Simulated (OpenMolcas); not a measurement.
**At²⁺: CASSCF and CASPT2 terms and fine-structure levels**

Aim: the low terms and levels of At²⁺, with their order and spacing, then second-order correlation under several settings.

Program: OpenMolcas 26.06. Level of theory: state-averaged CASSCF and CASPT2, spin-orbit coupling by RASSI with atomic mean-field integrals. These are calculated values, not measurements, unless marked.

### Step 1. Starting point

- Species: At²⁺ (astatine, Z = 85, 83 electrons)
- Basis: ANO-R3 [9s8p6d3f3g2h], 133 functions
- Scalar Hamiltonian: X2C, finite nucleus
- Inactive shells: 1s 2s 2p 3s 3p 3d 4s 4p 4d 4f 5s 5p 5d 6s
- Active space: 3 electrons in 3 orbitals (6p)
- Some configurations of this space: 6s² 6p³
- Orbitals: optimised for each spin and parity, averaged over all roots

Outer shells as boxes (Hund's rule):

6s2 6p3
```
6s [↑↓]
6p [↑ ][↑ ][↑ ]
```

Each step is its own input file, run in one work folder so that later steps find the files of earlier ones. Labels, J, g values, rates, χT and fits are worked out afterwards by a script from the matrices that RASSI stores.

### Step 2. Basis and integrals

The input, a.inp:

```
&GATEWAY
Coord
1

At 0.0 0.0 0.0
Basis=ANO-R3
Group=XYZ
NoMove
AngMom=0.0 0.0 0.0
AMFI
&SEWARD
```

The run is started by

```
OMP_NUM_THREADS=1 MOLCAS_MEM=2252 MOLCAS_PROJECT=a pymolcas a.inp > a.log
```

Standard output:

```text
Basis set label: AT.ANO-R...9S8P6D3F3G2H.

      Electronic valence basis set:
      ------------------
      Associated Effective Charge  85.000000 au
      Associated Actual Charge     85.000000 au
      Nuclear Model: Finite nucleus - Gaussian distribution
        Gaussian exponent, Xi/bohr**(-2):  1.36903E+08

      Shell  nPrim  nBasis  Cartesian Spherical Contaminant
         s      25       9        X
         p      22       8        X
         d      14       6                 X
         f       9       3                 X
         g       6       3                 X
         h       4       2                 X
                  Relativistic X2C integrals
                  Atomic mean-field integrals
```

### Step 3. Reference wave functions, quartets of odd parity, 1 root

The input, a.inp:

```
&RASSCF
FileOrb=start.orb
Symmetry=2
Spin=4
nActEl=3 0 0
Inactive=21 19
Ras2=0 3
CIRoot=1 1 1
SDav=1
CIMx=300
Iter=120 100
PrWF=0.3
OrbListing=Nothing
MaxOrb=0
Atom
>>> COPY $Project.JobIph JOB001
```

start.orb holds the contracted functions of the basis, ordered by shell, or the orbitals of the step before.

Standard output:

```text
Wave function specifications:
      -----------------------------

      Number of closed shell electrons          80
      Number of electrons in active shells       3
      Max number of holes in RAS1 space          0
      Max nr of electrons in RAS3 space          0
      Number of inactive orbitals               40
      Number of active orbitals                  3
      Number of secondary orbitals              90
      Spin quantum number                      1.5
      State symmetry                             2
Orbital specifications:
      -----------------------

      Symmetry species                           1   2
                                                ag  au
      Frozen orbitals                            0   0
      Inactive orbitals                         21  19
      Active orbitals                            0   3
      RAS1 orbitals                              0   0
      RAS2 orbitals                              0   3
      RAS3 orbitals                              0   0
      Secondary orbitals                        45  45
      Deleted orbitals                           0   0
      Number of basis functions                 66  67
      Number of CSFs                             1
      Number of root(s) required                 1
      Iter CI   SX   CI       RASSCF       Energy    max ROT     max BLB   max BLB  Level Ln srch  Step   QN
          iter iter root      energy       change     param      element    value   shift minimum  type update
 Nr of preliminary CI iterations:   1
      Total energies have been shifted. Add               -22000.00 au
        1   1   12    1  -866.47405460    0.00E+00   1.15E-01*  21  23 1 -1.12E-01*  0.00   0.00    SX    NO
        2   1   12    1  -866.51371962   -3.97E-02*  7.49E-03   16  25 1 -4.43E-02*  0.00   0.00    SX    NO
        3   1   12    1  -866.51544267   -1.72E-03*  5.96E-03   13  35 2  2.34E-02*  0.00   0.00    SX    NO
        4   1   11    1  -866.51593020   -4.88E-04*  3.02E-03   10  32 2 -1.52E-02*  0.00   0.00    SX    NO
        5   1   11    1  -866.51611367   -1.83E-04*  1.16E-03   15  37 2  9.61E-03*  0.00   0.62    QN   YES
        6   1    7    1  -866.51622976   -1.16E-04*  2.26E-05   21  23 1 -8.49E-05   0.00   1.01    QN   YES
        7   1    5    1  -866.51622977   -8.07E-09   3.96E-06   21  22 1  8.74E-06   0.00   1.05    QN   YES
      Convergence after  7 iterations
        8   1    5    1  -866.51622977   -1.24E-10   3.96E-06   21  23 1 -1.32E-06   0.00   1.05    QN   YES
      Natural orbitals and occupation numbers for root  1
      sym 2:   1.000000   1.000000   1.000000
::    RASSCF root number  1 Total energy: -22866.51622977
```

### Step 4. Reference wave functions, doublets of odd parity, 8 roots

The input, a.inp:

```
&RASSCF
FileOrb=start.orb
Symmetry=2
Spin=2
nActEl=3 0 0
Inactive=21 19
Ras2=0 3
CIRoot=8 8 1
SDav=8
CIMx=300
Iter=120 100
PrWF=0.3
OrbListing=Nothing
MaxOrb=0
Atom
>>> COPY $Project.JobIph JOB002
```

The run is started by

```
OMP_NUM_THREADS=1 MOLCAS_MEM=2252 MOLCAS_PROJECT=a pymolcas a.inp > a.log
```

Standard output (excerpt; [...] marks lines left out):

```text
[...]
      Number of active orbitals                  3
[...]
      Spin quantum number                      0.5
[...]
      Active orbitals                            0   3
[...]
      Number of CSFs                             8
      Number of root(s) required                 8
[...]
      Convergence after  7 iterations
[...]
      Natural orbitals and occupation numbers for root  1
      sym 2:   1.000000   1.000000   1.000000
      Natural orbitals and occupation numbers for root  2
      sym 2:   1.000000   1.000000   1.000000
      Natural orbitals and occupation numbers for root  3
      sym 2:   1.000000   1.000000   1.000000
::    RASSCF root number  1 Total energy: -22866.44066365
::    RASSCF root number  2 Total energy: -22866.44066365
::    RASSCF root number  3 Total energy: -22866.44066365
[...]
::    RASSCF root number  5 Total energy: -22866.44066365
::    RASSCF root number  6 Total energy: -22866.39073827
::    RASSCF root number  7 Total energy: -22866.39073827
::    RASSCF root number  8 Total energy: -22866.39073827
```

### Step 5. State interaction with spin-orbit coupling

The input, a.inp:

```
&RASSI
NrOfJobIphs=2 1 8
1
1 2 3 4 5 6 7 8
IphNames
JOB001
JOB002
EJob
SpinOrbit
DIPRint=1.0
SOCoupling=1000.0
Subsets=2
MEES
Property=10
'ANGMOM' 1 'ANGMOM' 2 'ANGMOM' 3 'MLTPL  1' 1 'MLTPL  1' 2 'MLTPL  1' 3
'AMFI' 1 'AMFI' 2 'AMFI' 3 'MLTPL  2' 6
SOProperty=3
'ANGMOM' 1 'ANGMOM' 2 'ANGMOM' 3
```

The run is started by

```
OMP_NUM_THREADS=1 MOLCAS_MEM=2252 MOLCAS_PROJECT=a pymolcas a.inp > a.log
```

Standard output:

```text
SPIN-FREE ENERGIES:
  (Shifted by EMIN (a.u.) =     -22866.5162297707)

 SF State       Relative EMIN(au)   Rel lowest level(eV)    D:o, cm**(-1)      L_eff

     1             0.0000000000        0.0000000000              0.0000         0.0
     2             0.0755661178        2.0562588184          16584.8458         2.0
     3             0.0755661178        2.0562588184          16584.8458         2.0
     4             0.0755661178        2.0562588184          16584.8458         2.0
     5             0.0755661178        2.0562588184          16584.8458         2.0
     6             0.0755661178        2.0562588184          16584.8458         2.0
     7             0.1254915002        3.4147976828          27542.2007         1.0
     8             0.1254915002        3.4147976828          27542.2007         1.0
     9             0.1254915002        3.4147976828          27542.2007         1.0
     Dipole printing threshold changed to   1.00000000E+00
Eigenvalues of complex Hamiltonian:
   -----------------------------------
  (Shifted by EMIN (a.u.) =     -22866.5162297707)

 SO State       Relative EMIN(au)   Rel lowest level(eV)    D:o, cm**(-1)     J-value

     1            -0.0518375130        0.0000000000              0.0000         1.4
     2            -0.0518375130        0.0000000000              0.0000         1.1
     3            -0.0518375130        0.0000000000              0.0000         1.2
     4            -0.0518375130        0.0000000000              0.0000         0.9
     5             0.0421284275        2.5569435000          20623.1401         1.4
     6             0.0421284275        2.5569435001          20623.1401         0.9
     7             0.0421284275        2.5569435000          20623.1401         1.4
     8             0.0421284275        2.5569435001          20623.1401         0.9
     9             0.0755661178        3.4668294058          27961.8649         1.5
    10             0.0755661178        3.4668294058          27961.8649         1.5
    11             0.0755661178        3.4668294058          27961.8649         2.2
    12             0.0755661178        3.4668294058          27961.8649         2.1
    13             0.0755661178        3.4668294058          27961.8649         2.3
    14             0.0755661178        3.4668294058          27961.8649         2.1
    15             0.1254915002        4.8253682702          38919.2198         0.4
    16             0.1254915002        4.8253682702          38919.2198         0.4
    17             0.2107667035        7.1458247634          57634.9636         1.4
    18             0.2107667035        7.1458247634          57634.9636         1.4
    19             0.2107667035        7.1458247634          57634.9636         0.9
    20             0.2107667035        7.1458247634          57634.9636         0.9
Weights of the five most important spin-orbit-free states for each spin-orbit state.

 SO State  Total energy (au)           Spin-free states, spin, and weights
 -------------------------------------------------------------------------------------------------------
    1        -0.051838       1 1.5  0.6067    9 0.5  0.1677    8 0.5  0.0561    7 0.5  0.0438    4 0.5  0.0396
    2        -0.051838       1 1.5  0.6067    8 0.5  0.1650    9 0.5  0.0545    7 0.5  0.0482    4 0.5  0.0392
    3        -0.051838       1 1.5  0.6067    7 0.5  0.1551    9 0.5  0.0964    5 0.5  0.0457    2 0.5  0.0357
    4        -0.051838       1 1.5  0.6067    8 0.5  0.1196    7 0.5  0.1098    2 0.5  0.0420    9 0.5  0.0382
    5         0.042128       1 1.5  0.3051    5 0.5  0.2138    4 0.5  0.1592    3 0.5  0.1001    2 0.5  0.0841
    6         0.042128       1 1.5  0.3051    2 0.5  0.1868    6 0.5  0.1853    3 0.5  0.1166    5 0.5  0.0664
    7         0.042128       1 1.5  0.3051    4 0.5  0.1914    5 0.5  0.1748    3 0.5  0.1368    2 0.5  0.0553
    8         0.042128       1 1.5  0.3051    6 0.5  0.2030    2 0.5  0.1586    3 0.5  0.1312    4 0.5  0.0834
    9         0.075566       6 0.5  0.4302    2 0.5  0.2938    3 0.5  0.2350    5 0.5  0.0396    4 0.5  0.0015
   10         0.075566       6 0.5  0.4510    3 0.5  0.2570    2 0.5  0.2002    5 0.5  0.0826    4 0.5  0.0092
   11         0.075566       4 0.5  0.5621    3 0.5  0.2262    6 0.5  0.1371    5 0.5  0.0473    2 0.5  0.0273
   12         0.075566       5 0.5  0.5198    2 0.5  0.2955    3 0.5  0.1454    6 0.5  0.0270    4 0.5  0.0124
```

Time for these steps: 11 s (1 thread of Intel Xeon Platinum 8488C (Sapphire Rapids), shared host).

Spin-free terms, from the roots grouped by L:

| configuration | term | E (eV) |
| --- | --- | --- |
| 6s² 6p³ | ⁴S° | 0.0000 |
| 6s² 6p³ | ²D° | 2.0563 |
| 6s² 6p³ | ²P° | 3.4148 |

Levels with spin-orbit coupling, from the RASSI matrices grouped by J:

| Configuration | Term | J | E (eV) | g | Leading % | Second |
| --- | --- | --- | --- | --- | --- | --- |
| 6s² 6p³ | ⁴S° | 3/2 | 0.0000 | 1.672 | 61 | 27 ²P° |
| 6s² 6p³ | ²D° | 3/2 | 2.5569 | 1.214 | 61 | 31 ⁴S° |
| 6s² 6p³ | ²D° | 5/2 | 3.4668 | 1.200 | 100 |  |
| 6s² 6p³ | ²P° | 1/2 | 4.8254 | 0.666 | 100 |  |
| 6s² 6p³ | ²P° | 3/2 | 7.1458 | 1.250 | 64 | 27 ²D° |

The strongest lines between these levels (CASSCF energies, vacuum wavelengths; moments from the reference wave functions; branching within the model space):

| upper | lower | type | λ (nm) | A (s-1) | branching % |
| --- | --- | --- | --- | --- | --- |
| 6s² 6p³ ²P°_3/2 | 6s² 6p³ ⁴S°_3/2 | M1 | 173.5 | 6.17e+01 | 7.4 |
| 6s² 6p³ ²P°_3/2 | 6s² 6p³ ⁴S°_3/2 | E2 | 173.5 | 2.76e-01 | 0.0 |
| 6s² 6p³ ²P°_1/2 | 6s² 6p³ ⁴S°_3/2 | M1 | 256.9 | 2.85e+02 | 85.0 |
| 6s² 6p³ ²P°_1/2 | 6s² 6p³ ⁴S°_3/2 | E2 | 256.9 | 3.62e+01 | 10.8 |
| 6s² 6p³ ²P°_3/2 | 6s² 6p³ ²D°_3/2 | M1 | 270.2 | 5.42e+02 | 64.7 |
| 6s² 6p³ ²P°_3/2 | 6s² 6p³ ²D°_3/2 | E2 | 270.2 | 2.48e+01 | 3.0 |
| 6s² 6p³ ²P°_3/2 | 6s² 6p³ ²D°_5/2 | M1 | 337 | 1.14e+02 | 13.6 |
| 6s² 6p³ ²P°_3/2 | 6s² 6p³ ²D°_5/2 | E2 | 337 | 5.58e+01 | 6.7 |
| 6s² 6p³ ²D°_5/2 | 6s² 6p³ ⁴S°_3/2 | M1 | 357.6 | 2.98e+01 | 67.9 |
| 6s² 6p³ ²D°_5/2 | 6s² 6p³ ⁴S°_3/2 | E2 | 357.6 | 1.15e+01 | 26.2 |
| 6s² 6p³ ²D°_3/2 | 6s² 6p³ ⁴S°_3/2 | M1 | 484.9 | 1.68e+02 | 99.1 |
| 6s² 6p³ ²D°_3/2 | 6s² 6p³ ⁴S°_3/2 | E2 | 484.9 | 1.56e+00 | 0.9 |
| 6s² 6p³ ²P°_3/2 | 6s² 6p³ ²P°_1/2 | M1 | 534.3 | 3.81e+01 | 4.5 |
| 6s² 6p³ ²P°_3/2 | 6s² 6p³ ²P°_1/2 | E2 | 534.3 | 9.95e-01 | 0.1 |
| 6s² 6p³ ²P°_1/2 | 6s² 6p³ ²D°_3/2 | M1 | 546.6 | 9.84e+00 | 2.9 |
| 6s² 6p³ ²P°_1/2 | 6s² 6p³ ²D°_3/2 | E2 | 546.6 | 4.01e+00 | 1.2 |
| 6s² 6p³ ²P°_1/2 | 6s² 6p³ ²D°_5/2 | E2 | 912.6 | 3.40e-01 | 0.1 |
| 6s² 6p³ ²D°_5/2 | 6s² 6p³ ²D°_3/2 | M1 | 1363 | 2.60e+00 | 5.9 |
| 6s² 6p³ ²D°_5/2 | 6s² 6p³ ²D°_3/2 | E2 | 1363 | 4.75e-03 | 0.0 |

### Step 6. CASPT2: IPEA 0.1, imaginary shift 0.1 (closed shells correlated: 5d 6s)

The input, a.inp:

```
>>> COPY JOB001 $Project.JobIph
&CASPT2
Multistate=1 1
Frozen=15 19
IPEA=0.1
Imaginary=0.1
MaxIter=60
WThr=0.0 0.3 0.05
PrWF=0.5
NoMix
>>> COPY JOB002 $Project.JobIph
&CASPT2
Multistate=8 1 2 3 4 5 6 7 8
Frozen=15 19
IPEA=0.1
Imaginary=0.1
MaxIter=60
WThr=0.0 0.3 0.05
PrWF=0.5
NoMix
```

The run is started by

```
OMP_NUM_THREADS=1 MOLCAS_MEM=2252 MOLCAS_PROJECT=a pymolcas a.inp > a.log
```

Standard output:

```text
Orbital specifications:
      -----------------------

      Symmetry species                           1   2
                                                ag  au
      Frozen orbitals                           15  19
      Inactive orbitals                          6   0
      Active orbitals                            0   3
      Secondary orbitals                        45  45
      Deleted orbitals                           0   0
      Number of basis functions                 66  67
Type of calculation                        SS-CASPT2
      Fock operator                              state-specific
      IPEA shift                                 0.10
      Real shift                                 0.00
      Imaginary shift                            0.10
      The input orbitals will be transformed to quasi-canonical
Reference energy:      -22866.5162297707
      E2 (Non-variational):      -0.5678234219
      Shift correction:          -0.0002545976
      E2 (Variational):          -0.5680780195
      Total energy:          -22867.0843077901
      Residual norm:              0.0000003004
      Reference weight:           0.91165
      Contributions to the CASPT2 correlation energy
      Active & Virtual Only:         -0.0126531790
      One Inactive Excited:          -0.1318340670
      Two Inactive Excited:          -0.4233361759
::    CASPT2 Root  1     Total energy: -22867.08430779
Orbital specifications:
      -----------------------

      Symmetry species                           1   2
                                                ag  au
      Frozen orbitals                           15  19
      Inactive orbitals                          6   0
      Active orbitals                            0   3
      Secondary orbitals                        45  45
      Deleted orbitals                           0   0
      Number of basis functions                 66  67
Type of calculation                        MS-CASPT2
      Fock operator                              state-specific
      IPEA shift                                 0.10
      Real shift                                 0.00
      Imaginary shift                            0.10
      The input orbitals will be transformed to quasi-canonical
Reference energy:      -22866.4406636529
      E2 (Non-variational):      -0.5802161896
      Shift correction:          -0.0002927977
      E2 (Variational):          -0.5805089873
      Total energy:          -22867.0211726401
      Residual norm:              0.0000001174
      Reference weight:           0.90662
      Contributions to the CASPT2 correlation energy
      Active & Virtual Only:         -0.0220508022
      One Inactive Excited:          -0.1328568781
      Two Inactive Excited:          -0.4253085092
Reference energy:      -22866.4406636529
      E2 (Non-variational):      -0.5805413125
      Shift correction:          -0.0002957712
      E2 (Variational):          -0.5808370837
      Total energy:          -22867.0215007366
      Residual norm:              0.0000001186
      Reference weight:           0.90633
      Contributions to the CASPT2 correlation energy
      Active & Virtual Only:         -0.0220698712
      One Inactive Excited:          -0.1331662289
      Two Inactive Excited:          -0.4253052125
::    CASPT2 Root  1     Total energy: -22867.02117264
::    CASPT2 Root  2     Total energy: -22867.02150074
::    CASPT2 Root  3     Total energy: -22867.02151367
::    CASPT2 Root  4     Total energy: -22867.02159504
::    CASPT2 Root  5     Total energy: -22867.02160338
::    CASPT2 Root  6     Total energy: -22866.97868225
::    CASPT2 Root  7     Total energy: -22866.97882679
::    CASPT2 Root  8     Total energy: -22866.97882778
::    MS-CASPT2 Root  1     Total energy: -22867.02221693
::    MS-CASPT2 Root  2     Total energy: -22867.02176537
::    MS-CASPT2 Root  3     Total energy: -22867.02149561
::    MS-CASPT2 Root  4     Total energy: -22867.02117792
::    MS-CASPT2 Root  5     Total energy: -22867.02073000
::    MS-CASPT2 Root  6     Total energy: -22866.97888468
::    MS-CASPT2 Root  7     Total energy: -22866.97883493
::    MS-CASPT2 Root  8     Total energy: -22866.97861686
```

This run: 9.3 s of run time, 1 thread of Intel Xeon Platinum 8488C (Sapphire Rapids), shared host.

SS-CASPT2: lowest energy less the reference's lowest, -0.5681 hartree; reference weights 0.903 to 0.912. These are the single-state energies of the run (the lines without MS-).

Fine-structure levels, from the RASSI matrix with the averaged CASPT2 term energies on its diagonal:

```tsv
Configuration	Term	J	E (eV)	Leading %	Second
6s² 6p³	⁴S°	3/2	0.0000	53	31 ²P°
6s² 6p³	²D°	3/2	2.517	57	37 ⁴S°
6s² 6p³	²D°	5/2	3.326	100	
6s² 6p³	²P°	1/2	4.488	100	
6s² 6p³	²P°	3/2	6.913	63	27 ²D°
```

(Continued in part 2 of 2.)
